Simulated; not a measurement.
# CoSi2: energy landscapes

This session takes CoSi2 and sets out to break the symmetry and see whether a relaxation comes back.

Computed with an electronic-structure code (DFT PBE, scalar-relativistic, plane waves, PAW, unless a step's input says otherwise).

2 further runs of the same task are left out: 1 that didn't finish, 1 set aside as unsound or not needed.

**What is known from experiment.**

The structural value is a (111) interlayer distance of 3.088 Å, from a specular synchrotron X-ray scan along the normal of a 100-monolayer epitaxial film on Si(111) [3]. The source finds it slightly smaller than in bulk and attributes the difference to strain [3], so it should not be converted into a cubic lattice parameter. Zero-point motion and thermal expansion lengthen the spacing relative to a static lattice, by roughly 0.3 % at room temperature.

Room-temperature resistivity is 16 μΩ cm for a film of about 110 nm on silicon, sputtered and annealed at 750 °C [1], and 17 μΩ cm for a 105 nm film on Si(111) [2]. Both include defect scattering, which a phonon-limited calculation omits.

Superconducting transitions, all measured resistively, depend strongly on the sample:
- about 1.6 K, the highest value in arc-melted polycrystalline bulk [2];
- 1.54 K, 105 nm film on Si(100) [2];
- 1.15 K, 7 nm film on Si(111) [2];
- 1.09 K and 0.73 K, epitaxial films of 100 and 10 monolayers on Si(111), taken at 10 % of the normal-state resistance [3].

The first two are unusually high against the 1.2–1.4 K commonly quoted for bulk. Within each source the thinner film has the lower transition, but thickness alone does not order the combined set. The thinnest films are poor tests of a bulk electron–phonon calculation.

Sources

[1] "Thermal Transport Across Metal Silicide-Silicon Interfaces: An Experimental Comparison between Epitaxial and Non-epitaxial Interfaces" (2016, arXiv:1609.01776)
[2] "Electronic conduction and superconducting properties of CoSi$_2$ films on silicon--an unconventional superconductor with technological potential" (2024, arXiv:2401.17601)
[3] "Growth, Electronic Structure and Superconductivity of Ultrathin Epitaxial CoSi2 Films" (2021, arXiv:2101.08437)

The runs below aren't set against these values.

## 1. The system as given

It takes space group Fm-3m (No. 225, cubic). The conventional cell has a = 5.360 Å, b = 5.360 Å, c = 5.360 Å, α = 90.00°, β = 90.00°, γ = 90.00°. Co (site symmetry m-3m) has 8 Si at 2.32 Å in its first shell of neighbours. Si (site symmetry -43m) has 4 Co at 2.32 Å in its first shell of neighbours.

Structure file:

```cif
data_structure
_symmetry_space_group_name_H-M 'P 1'
_symmetry_Int_Tables_number 1
_cell_length_a 3.7900
_cell_length_b 3.7900
_cell_length_c 5.3599
_cell_angle_alpha 90.000
_cell_angle_beta 90.000
_cell_angle_gamma 90.000
_cell_volume 76.99
loop_
_atom_site_label
_atom_site_type_symbol
_atom_site_fract_x
_atom_site_fract_y
_atom_site_fract_z
_atom_site_occupancy
Co1 Co 0.00000 0.00000 0.00000 1
Co2 Co 0.50000 0.50000 0.50000 1
Si1 Si 0.00000 0.50000 0.75000 1
Si2 Si 0.50000 0.00000 0.25000 1
Si3 Si 0.00000 0.50000 0.25000 1
Si4 Si 0.50000 0.00000 0.75000 1
```

It is built from the cell relaxed beforehand with the same method (12.83 Å³/atom).

## 2. Zero of the scan

The input, input.yaml:

```yaml
crystal:
  lattice:
    - [0.0, -2.6799390597, -2.6799390597]
    - [0.0, 2.6799390597, -2.6799390597]
    - [5.3598781194, 0.0, 0.0]
  atoms:
    - { symbol: Co, position: [0.0, 0.0, 0.0] }
    - { symbol: Co, position: [0.5, 0.5, 0.5] }
    - { symbol: Si, position: [0.0, 0.5, 0.75] }
    - { symbol: Si, position: [0.5, 0.0, 0.25] }
    - { symbol: Si, position: [0.0, 0.5, 0.25] }
    - { symbol: Si, position: [0.5, 0.0, 0.75] }
basis:
  ecutwfc: 420
kpoints:
  mp_grid: { grid: [10, 10, 6] }
hamiltonian:
  xc: pbe
scf:
  occupations: { method: gaussian, width: 0.15 }
output:
  forces: true
  stress: true
  eigenvalues: true
  write_density: true
  write_potential: true
  elf: true
  volumetric_format: npy
```

On the command line:

```
> dft run input.yaml --threads 2 --pin off --max-ram 5120MiB --backend cpu --events-out ev --progress --plain --runs-dir out
```

Standard output, shortened:

```text
Warning: RAYON_NUM_THREADS=2 ignored (pool sized by the plan → 2); use --threads N
[...]
Pseudopotentials: kind: paw
Pseudopotential: Co, paw, valence charge 17, recommended cutoff 420 eV (normal), Co.paw
Pseudopotential: Si, paw, valence charge 4, recommended cutoff 420 eV (normal), Si.paw
Functional definition: PBE
[...]
Crystal: 6 atoms, lattice volume = 76.990 Å³
Basis set: ecut = 420 eV, 1489 PW (Γ), exchange–correlation on 54×54×72 points (8 copies of the dense FFT grid, shifted against one another)
Bands: 31, of which v1, the nominal top of the filled ones, is band 25 counted from 1 (24 counted from 0)
Symmetry: 32 space group operations
Space group: Fm-3m (ITA 225), of the structure as read, at distance tolerance 4.3e-5 Å
[...]
SCF converged after 8 iterations
Free energy (F): -12798.365597 eV
[...]
E sigma→0 (E₀):  -12798.354849 eV
Entropy (-TS):   -0.021496 eV (-3.583 meV/atom)
Fermi energy:    12.832162 eV
[...]
--- Forces (eV/Å), atoms counted from 1 ---
  atom   1  Co     0.00000000     0.00000000     0.00000000
  atom   2  Co    -0.00000000     0.00000000     0.00000000
  atom   3  Si     0.00000000     0.00000000     0.00000000
  atom   4  Si    -0.00000000     0.00000000     0.00000000
  atom   5  Si    -0.00000000     0.00000000     0.00000000
  atom   6  Si     0.00000000     0.00000000     0.00000000
[...]
--- Stress (GPa, compression-positive) ---
       -0.003116       0.000000      -0.000000
        0.000000      -0.021361      -0.000000
       -0.000000      -0.000000      -0.021361
  P = ⅓ Tr σ = -0.0153 GPa (-0.153 kbar)
--- Band table (eV; the first three rows and the last of 84) ---
[...]
```

It took 6.8 s on 2 threads of Intel Xeon Platinum 8259CL at 2.50GHz (Skylake/Cascade Lake), shared host; peak memory 0.51 GiB.

Axes a, b and c in the maps are those of this run's conventional cell (a, b, c = 5.360, 5.360, 5.360 Å).

Density in a lattice plane of the grid's cell (edges 5.36 and 5.36 Å, at 0.250 of the third edge), which holds Si.

Ten even steps from ' ' (0.08 e/Å³) to '@' (0.40 e/Å³):
```
====++**##%%@@%%##**++======++**##%%@@%%##**++==
++++**%%@@@@@@@@@@%%**++++++**%%@@@@@@@@@@%%**++
**##%%@@@@######@@@@%%##**##%%@@@@######@@@@%%##
##%%@@@@**--::--**@@@@%%##%%@@@@**--::--**@@@@%%
%%%%@@@@++..  ..++@@@@%%%%%%@@@@++..  ..++@@@@%%
##%%@@@@**--::--**@@@@%%##%%@@@@**--::--**@@@@%%
**##%%@@@@######@@@@%%##**##%%@@@@######@@@@%%##
++++**%%@@@@@@@@@@%%**++++++**%%@@@@@@@@@@%%**++
====++**##%%@@%%##**++======++**##%%@@%%##**++==
====++****##%%##****++======++****##%%##****++==
====++**##%%@@%%##**++======++**##%%@@%%##**++==
++++**%%@@@@@@@@@@%%**++++++**%%@@@@@@@@@@%%**++
**##%%@@@@######@@@@%%##**##%%@@@@######@@@@%%##
##%%@@@@**--::--**@@@@%%##%%@@@@**--::--**@@@@%%
%%%%@@@@++..  ..++@@@@%%%%%%@@@@++..  ..++@@@@%%
##%%@@@@**--::--**@@@@%%##%%@@@@**--::--**@@@@%%
**##%%@@@@######@@@@%%##**##%%@@@@######@@@@%%##
++++**%%@@@@@@@@@@%%**++++++**%%@@@@@@@@@@%%**++
====++**##%%@@%%##**++======++**##%%@@%%##**++==
====++****##%%##****++======++****##%%##****++==
```
Columns run along the first of these edges and rows up along the second, over one cell in 24 and 20 even steps from the bottom left corner. Atoms in the plane (fractional): Si at (0.75, 0.75), Si at (0.25, 0.25), Si at (0.25, 0.75), Si at (0.75, 0.25).

ELF in the same plane.

Ten even steps from '0' (0.24) to '9' (0.67):
```
124689998642124689998642
346898889864346898889864
679863236897679863236897
899720002799899720002799
999610201699999610201699
899720002799899720002799
679863236897679863236897
346898889864346898889864
124689998642124689998642
012578987521012578987521
124689998642124689998642
346898889864346898889864
679863236897679863236897
899720002799899720002799
999610201699999610201699
899720002799899720002799
679863236897679863236897
346898889864346898889864
124689998642124689998642
012578987521012578987521
```
Columns run along the first of these edges and rows up along the second, over one cell in 24 and 20 even steps from the bottom left corner. Atoms in the plane (fractional): Si at (0.75, 0.75), Si at (0.25, 0.25), Si at (0.25, 0.75), Si at (0.75, 0.25).

Both are smooth fields of the valence electrons: close to the nuclei they are not physical.

The highest ELF values outside the cores: 0.76 on the Si–Co line, 0.9 Å from Si.

The cell is repeated 2 times, 6 atoms in all. Reference values: F = -12798.3656 eV; pressure -0.02 GPa; largest force 0.000 eV/Å; gap on the mesh none (metal).

## 3. The disturbance

All atoms moved at random, sigma 0.02 Å a component. Displacements in the unstrained cell, with the mean shift removed:

```
atom  ux (Å)  uy (Å)  uz (Å)
 Co1  -0.024   0.001   0.046
 Co2  -0.009  -0.010  -0.021
 Si3   0.001  -0.024  -0.020
 Si4   0.034  -0.001   0.013
 Si5  -0.005   0.020  -0.020
 Si6   0.003   0.014   0.002
```

## 4. The disturbed cell, one point

The input, input.yaml:

```yaml
crystal:
  lattice:
    - [0.0, -2.6799390597, -2.6799390597]
    - [0.0, 2.6799390597, -2.6799390597]
    - [5.3598781194, 0.0, 0.0]
  atoms:
    - { symbol: Co, position: [-0.0086215994, -0.0083646752, -0.0043953703] }
    - { symbol: Co, position: [0.5057858921, 0.502060017, 0.4982910855] }
    - { symbol: Si, position: [0.0082197778, 0.4992953598, 0.7501320379] }
    - { symbol: Si, position: [0.4976946186, -0.0026091836, 0.2562714832] }
    - { symbol: Si, position: [3.06058e-05, 0.507327522, 0.2491593688] }
    - { symbol: Si, position: [0.4968907051, 0.00229096, 0.7505413949] }
basis:
  ecutwfc: 420
kpoints:
  mp_grid: { grid: [10, 10, 6] }
hamiltonian:
  xc: pbe
scf:
  occupations: { method: gaussian, width: 0.15 }
output:
  forces: true
  stress: true
  eigenvalues: true
```

On the command line:

```
> dft run input.yaml --threads 2 --pin off --max-ram 5120MiB --backend cpu --events-out ev --progress --plain --runs-dir out
```

Standard output, shortened:

```text
Warning: RAYON_NUM_THREADS=2 ignored (pool sized by the plan → 2); use --threads N
[...]
[... 4 set-up lines as earlier in the session ...]
[...]
Crystal: 6 atoms, lattice volume = 76.990 Å³
[...]
  atom   3  Si    -0.08720998     0.05601587     0.24491350
  atom   4  Si    -0.39878951     0.16544473    -0.11337005
  atom   5  Si    -0.03389195    -0.34382482     0.23910762
  atom   6  Si    -0.02518275    -0.03492363     0.02230601
[...]
--- Stress (GPa, compression-positive) ---
        0.212540      -0.209368       1.015649
       -0.209368       0.251083      -0.660770
        1.015649      -0.660771       0.248509
  P = ⅓ Tr σ = 0.2374 GPa (2.374 kbar)
--- Band table (eV; the first three rows and the last of 304) ---
[...]
```

Run time: 28 s. Hardware: 2 threads of Intel Xeon Platinum 8259CL at 2.50GHz (Skylake/Cascade Lake), shared host; peak memory 0.82 GiB.

## 5. The same system, input altered

Changes to input.yaml since step 4:

```diff
@@ -15,3 +15,3 @@
 kpoints:
-  mp_grid: { grid: [10, 10, 6] }
+  mp_grid: { grid: [1, 1, 1] }
 hamiltonian:
@@ -20,5 +20,6 @@
   occupations: { method: gaussian, width: 0.15 }
+  max_iter: 75
 output:
   forces: true
+  eigenvalues: true
   stress: true
-  eigenvalues: true
```

On the command line:

```
> dft run input.yaml --threads 2 --pin off --max-ram 5120MiB --backend cpu --events-out ev --progress --plain --runs-dir out
```

Standard output, shortened:

```text
Warning: RAYON_NUM_THREADS=2 ignored (pool sized by the plan → 2); use --threads N
[...]
[... 4 set-up lines as earlier in the session ...]
[...]
Crystal: 6 atoms, lattice volume = 76.990 Å³
[...]
  atom   2  Co     0.10827112    -0.11398356     0.04346943
  atom   3  Si    -0.20876464     0.11220968     0.08633458
  atom   4  Si    -0.43371216     0.36609880    -0.12233101
  atom   5  Si     0.02397444    -0.46964957     0.13948235
  atom   6  Si     0.07416709    -0.07043431     0.06280124
[...]
--- Stress (GPa, compression-positive) ---
       23.592738       0.062615       0.135750
        0.062614      69.281865      -1.368032
        0.135750      -1.368032      68.941472
  P = ⅓ Tr σ = 53.9387 GPa (539.387 kbar)
--- Band table (eV) ---
[...]
```

It took 0.62 s on 2 threads of Intel Xeon Platinum 8259CL at 2.50GHz (Skylake/Cascade Lake), shared host; peak memory 0.34 GiB.

## 6. Checking the result

The program finished normally. It gives a pressure of 54 GPa, far from the sound run.

Look at the input: kpoints.mp_grid.grid is [1, 1, 1]. The zone is sampled at a single point, which suits only large cells or molecules.

The way back: set kpoints.mp_grid.grid to [10, 10, 6].

```
    run     ending  energy change  pressure (GPa)  gap (eV)  force (eV/Å)  cycles    time
 step 4  converged              0             0.2      0.00          0.69       8    28 s
altered  converged  +1.52 eV/atom            53.9      0.76          0.58      10  0.62 s
```

Changing the k-point mesh moves the energy by +1.52 eV/atom, and the pressure goes from 0.2 to 53.9 GPa, a gap of 0.76 eV opens on the mesh and the largest force goes from 0.69 to 0.58 eV/Å. Sampling errors of the energy have no fixed sign. A gap read on a mesh depends on which points the mesh holds, and a coarse mesh shifts the density too. Cost: 10 SCF cycles against 8, 0.62 s against 28 s.

(Continued in part 2 of 4.)
